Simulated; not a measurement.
# SiO2: stress in a strained cell, part 2 of 2

Aim: deform SiO2 (zz strain of +2 %) and compute stress, forces and field gradients with LAPW, PAW and all-electron datasets made for the crystal.

DFT PBEsol; a database cell (COD). «Crystal datasets» are all-electron PAW datasets made for this crystal. Earlier steps stand in the parts before.

**5. All-electron PAW on datasets made for the crystal**

Contents of input.yaml:

```yaml
crystal:
  lattice:
    - [-2.37405, 2.37405, 3.81888]
    - [2.37405, -2.37405, 3.81888]
    - [2.37405, 2.37405, -3.81888]
  atoms:
    - { symbol: Si, position: [0.0, 0.0, 0.0] }
    - { symbol: Si, position: [0.75, 0.25, 0.5] }
    - { symbol: O, position: [0.99838, 0.625, 0.87338] }
    - { symbol: O, position: [0.375, 0.24838, 0.37338] }
    - { symbol: O, position: [0.75162, 0.125, 0.12662] }
    - { symbol: O, position: [0.875, 0.00162, 0.62662] }
kpoints:
  mp_grid: { grid: [7, 7, 7] }
scf:
  occupations: { method: fermi_dirac, width: 0.03 }
hamiltonian:
  xc: pbesol
  pseudopotentials: { kind: all_electron, datasets: crystal }
output:
  forces: true
  stress: true
  eigenvalues: true
  efg: { contact_densities: true }
```

The run is started by

```
$ dft run input.yaml --threads 2 --pin off --max-ram 8192MiB --backend cpu --events-out ev --progress --plain --runs-dir out
```

Log:

```text
hamiltonian.pseudopotentials.datasets: crystal makes datasets for this crystal and solves the spheres of its atoms anew in each pass: cutoff 540.0 eV, the density's 2700.0 eV; for an error of 0.50 meV an atom under PBE, 3.0 meV for the cell; an energy difference from a run of another recipe may be off by several times the error for the cell, under r2SCAN by more, where some 0.1 meV an atom stays at smaller errors; O in spheres of 0.857 Å, 6 of its electrons in bands; Si in spheres of 0.767 Å, 4 of its electrons in bands, 8 on its site; only band paths and densities of states list, in semicore columns, the levels of the semicore shells that are solved separately: 2s of Si, 2p of Si
Engine: dft
Pseudopotentials: kind: all_electron
Pseudopotential: Si, paw, valence charge 12, recommended cutoff 540 eV (normal), Koelling and Harmon's equation, gaussian nucleus
Pseudopotential: O, paw, valence charge 6, recommended cutoff 540 eV (normal), Koelling and Harmon's equation, gaussian nucleus
Functional definition: PBEsol
  exchange = pbesol_x
  correlation = pbesol_c
Crystal: 6 atoms, lattice volume = 86.095 Å³
Basis set: ecut = 540 eV, 2431 PW (Γ), exchange–correlation on 90×90×90 points (8 copies of the dense FFT grid, shifted against one another)
Bands: 22, of which v1, the nominal top of the filled ones, is band 16 counted from 1 (15 counted from 0)
Symmetry: 8 space group operations
Space group: I-42d (ITA 122), of the structure as read, at distance tolerance 4.4e-5 Å
k-points: 40 of 343 (time reversal used)
Non-local potential: Si, projectors of the file, l = 0: 1, l = 1: 1
Non-local potential: O, projectors of the file, l = 0: 1, l = 1: 2
PAW form: soft (Blöchl's): semilocal exchange-correlation on the pseudo side does not see the compensation charge
PAW one-centre angular grid: Si, 110 points (default); XC on its mesh's 1807 points in the sphere
PAW one-centre angular grid: O, 110 points (default); XC on its mesh's 1893 points in the sphere
Initial density: superposition of atomic densities (neutral atoms: chi_scale 0, normalization atom)
Initial wavefunctions: pseudopotential atomic-orbital guess
Functional: x = pbesol(κ = 0.804, μ = 0.12345679012345678), c = pbesol(β = 0.046)
iter 1 solved again at ethr=6.03e-2 eV; its pass at ethr=1.00e-1 eV (dr2=1.93e1 eV) is discarded
SCF iter   1: F=—  HF=-23935.223155 eV  |F-HF|=—  |Δ(HF+E_count)|=         —  Δρ=1.57e-1  dr2=1.87e1  ethr=6.03e-2  ⟨swp⟩=2.0  Hψ=5130  notcnv=0
preconditioner: auto → none  [insulator: Δε(μ)=7.570 eV  Ē_g=17.961 eV  σ=0.030 eV  W_gap=1.00  n_scr=14 (ndim 8)  ℏωp=22.6 eV  f_vac=0.095  D(μ)=0.00/eV (n_scr^D=0)  ε∞_Penn≈2.6]
SCF iter   2: F=—  HF=-23930.577441 eV  |F-HF|=—  |Δ(HF+E_count)|=    4.65e0  Δρ=7.84e-2  dr2=2.37e0  ethr=5.84e-2  ⟨swp⟩=3.8  Hψ=2606  notcnv=0  defer=1
iter 3 solved again at ethr=5.30e-4 eV; its pass at ethr=7.41e-3 eV (dr2=1.70e-1 eV) is discarded
SCF iter   3: F=—  HF=-23929.917978 eV  |F-HF|=—  |Δ(HF+E_count)|=   6.59e-1  Δρ=2.00e-2  dr2=1.67e-1  ethr=5.30e-4  ⟨swp⟩=3.0  Hψ=4207  notcnv=0  defer=11
SCF iter   4: F=—  HF=-23929.928083 eV  |F-HF|=—  |Δ(HF+E_count)|=   1.01e-2  Δρ=1.80e-3  dr2=2.53e-3  ethr=5.23e-4  ⟨swp⟩=2.4  Hψ=1776  notcnv=0  defer=11
SCF iter   5: F=—  HF=-23929.929596 eV  |F-HF|=—  |Δ(HF+E_count)|=   1.51e-3  Δρ=4.76e-4  dr2=1.39e-4  ethr=7.89e-6  ⟨swp⟩=4.3  Hψ=2548  notcnv=0  defer=17
SCF iter   6: F=—  HF=-23929.929581 eV  |F-HF|=—  |Δ(HF+E_count)|=   1.49e-5  Δρ=1.66e-4  dr2=8.53e-6  ethr=4.35e-7  ⟨swp⟩=3.1  Hψ=1997  notcnv=0  defer=4
SCF iter   7: F=—  HF=-23929.929587 eV  |F-HF|=—  |Δ(HF+E_count)|=   6.03e-6  Δρ=2.02e-5  dr2=2.42e-7  ethr=2.67e-8  ⟨swp⟩=3.0  Hψ=2096  notcnv=0  defer=2
SCF iter   8: F=-23929.929588 eV  HF=-23929.929588 eV  |F-HF|=3.03e-8  |Δ(HF+E_count)|=   1.78e-7  Δρ=8.04e-6  dr2=4.01e-8  ethr=7.58e-10  ⟨swp⟩=3.0  Hψ=2138  notcnv=0  defer=1
SCF 1 converged in 8 iterations: F = -23929.929582 eV  dr2 = 4.01e-8
  Residual-converged pass: ⟨swp⟩=4.0  Hψ=2260  notcnv=0  max |occ|·‖R‖ = 6.7e-6 eV (tolerance 6.7e-6 eV)  dr2=4.46e-8  dr2_onsite=2.15e-8  max |Δocc| = 0.0e0
SCF converged after 8 iterations
Free energy (F): -23929.929582 eV
Harris-Foulkes:  -23929.929582 eV  (|F-HF|=3.03e-8)
Internal energy: -23929.929582 eV  (E = F + TS)
E sigma→0 (E₀):  -23929.929582 eV
Past the cutoff: the bands carry plane waves up to 1.75 times it, of which those up to 1.5 times it add -0.000106 eV an atom, each by itself; the spheres take 0.000137 eV an atom off the energy for waves past 1.75 times it
By the cutoff:   a pressure is off by up to 0.006 GPa (1.2 times the spheres' own share and the shells' term, over an atom's volume, and 0.004 GPa: a bound that held against runs at twice the plane waves)
Past the cutoffs: a stress includes 0.0037 GPa for waves and charges beyond them, in addition to the slope of what the spheres take
In the spheres:  the bands' charges fall short by 1.1e-7 e at most (sound up to 1e-3), those of shells solved beside the bands by 1.8e-7 e (sound up to 5e-4)
Fermi energy:    4.517009 eV
--- Per-component energies (eV) ---
  The terms above E_closure are by the made datasets' own strengths, without shells solved beside the bands.
--- Forces (eV/Å), atoms counted from 1 ---
  atom   1  Si     0.00000000    -0.00000000     0.00000000
  atom   2  Si     0.00000000     0.00000000     0.00000000
  atom   3  O      0.00000000    -0.23253190     0.00000000
  atom   4  O     -0.23253190    -0.00000000     0.00000000
  atom   5  O      0.00000000     0.23253190     0.00000000
  atom   6  O      0.23253190    -0.00000000     0.00000000
  max |Σ_I F_I| component: 2.78e-17 eV/Å
--- Stress (GPa, compression-positive) ---
       -1.213659      -0.000000       0.000000
       -0.000000      -1.213659       0.000000
        0.000000       0.000000      -4.622625
  P = ⅓ Tr σ = -2.3500 GPa (-23.500 kbar)
  It holds what live shells' own plane waves past their cutoff add
--- PAW observables at the nuclei: V_zz in 10²¹ V/m², potentials from the cell's mean, atoms counted from 1 ---
  atom   1  Si V_zz =    -0.872214   η = 0.0000   by run symmetry: allowed
            electrostatic potential = -1352.270293 V   contact ρ = 12761.183599 e/Å³
  atom   2  Si V_zz =    -0.872214   η = 0.0000   by run symmetry: allowed
            electrostatic potential = -1352.270293 V   contact ρ = 12761.183599 e/Å³
  atom   3  O  V_zz =    +8.880757   η = 0.3424   by run symmetry: allowed
            electrostatic potential = -616.662698 V   contact ρ = 2140.941335 e/Å³
  atom   4  O  V_zz =    +8.880757   η = 0.3424   by run symmetry: allowed
            electrostatic potential = -616.662698 V   contact ρ = 2140.941334 e/Å³
  atom   5  O  V_zz =    +8.880757   η = 0.3424   by run symmetry: allowed
            electrostatic potential = -616.662698 V   contact ρ = 2140.941335 e/Å³
  atom   6  O  V_zz =    +8.880757   η = 0.3424   by run symmetry: allowed
            electrostatic potential = -616.662698 V   contact ρ = 2140.941334 e/Å³
--- Band table (eV; the first three rows and the last of 40) ---
  k-point 0: bands = ["-17.3686", "-15.3169", "-15.2430", "-15.2430", "-7.2274", "-3.6524", "-3.6524", "-3.4395", "-0.8472", "-0.4678", "0.2205", "0.2205", "0.2345", "0.4775", "1.5647", "1.5647", "7.3765", "10.0499", "12.5092", "12.5092"]
  k-point 1: bands = ["-17.2802", "-15.3791", "-15.3199", "-15.2587", "-7.0363", "-3.8707", "-3.5625", "-3.3028", "-0.9312", "-0.3835", "-0.0901", "0.1466", "0.2431", "0.6282", "1.5224", "1.5342", "7.8514", "10.3734", "11.8052", "12.3550"]
  k-point 2: bands = ["-17.0264", "-15.7242", "-15.3364", "-15.2950", "-6.5174", "-4.3441", "-3.3328", "-3.1183", "-1.1053", "-0.5574", "-0.2490", "-0.1115", "0.3775", "0.8269", "1.4290", "1.4487", "8.9900", "11.1309", "11.2742", "11.8786"]
  k-point 39: bands = ["-16.5176", "-16.4260", "-15.2890", "-15.2709", "-5.3297", "-5.1154", "-3.1262", "-3.0627", "-0.9977", "-0.7314", "-0.4884", "-0.0706", "0.0399", "0.2109", "1.4121", "1.4670", "10.4161", "10.5246", "10.8834", "11.0841"]
```

It took 14 s on 2 threads of Intel Xeon Platinum 8488C (Sapphire Rapids), shared host; peak memory 1 GiB.

Read from it: pressure -2.35 GPa; gap on the k mesh 5.81 eV (an odd mesh misses the zone boundary); largest force 0.233 eV/Å; Vzz Si1 -0.87 (η = 0.00), O3 8.88 (η = 0.34) (10²¹ V/m²).

**6. Stress and forces compared**

Stress (GPa, compression positive):

```tsv
method	xx	yy	zz	yz	xz	xy
LAPW	-1.21	-1.21	-4.62	0.00	0.00	0.00
PAW	-1.15	-1.15	-4.55	0.00	0.00	0.00
crystal datasets	-1.21	-1.21	-4.62	0.00	0.00	0.00
```

Forces (eV/Å):

```tsv
atom	LAPW x	LAPW y	LAPW z	PAW x	PAW y	PAW z	crystal datasets x	crystal datasets y	crystal datasets z
Si1	0.000	0.000	0.000	0.000	0.000	0.000	0.000	0.000	0.000
Si2	0.000	0.000	0.000	0.000	0.000	0.000	0.000	0.000	0.000
O3	0.000	-0.233	0.000	0.000	-0.228	0.000	0.000	-0.233	0.000
O4	-0.233	0.000	0.000	-0.228	0.000	0.000	-0.233	0.000	0.000
O5	0.000	0.233	0.000	0.000	0.228	0.000	0.000	0.233	0.000
O6	0.233	0.000	0.000	0.228	0.000	0.000	0.233	0.000	0.000
```

| method | pressure (GPa) | gap on the k mesh (eV) | largest force (eV/Å) | Vzz Si1 (10²¹ V/m²) | Vzz O3 (10²¹ V/m²) | SCF cycles, all passes |
| --- | --- | --- | --- | --- | --- | --- |
| LAPW | -2.35 | 5.81 | 0.233 | – | – | 8 |
| PAW | -2.28 | 5.80 | 0.228 | -0.88 | 9.14 | 6 |
| crystal datasets | -2.35 | 5.81 | 0.233 | -0.87 | 8.88 | 8 |

**7. What came out**

This closing draws on all 2 parts.

| quantity | value |
| --- | --- |
| pressure | LAPW -2.35, PAW -2.28, crystal datasets -2.35 GPa |
| largest shear or deviatoric stress (LAPW) | 2.27 GPa |

The largest part of the stress beyond the pressure is 2.27 GPa in size, in the zz component; the atoms are carried along and not relaxed. No run of the undeformed cell stands beside it, so the pressure holds what the given cell had before the change. PAW: stress within 0.08 GPa of LAPW, forces within 5 meV/Å. Crystal datasets: stress within 0.01 GPa of LAPW, forces within 1 meV/Å.
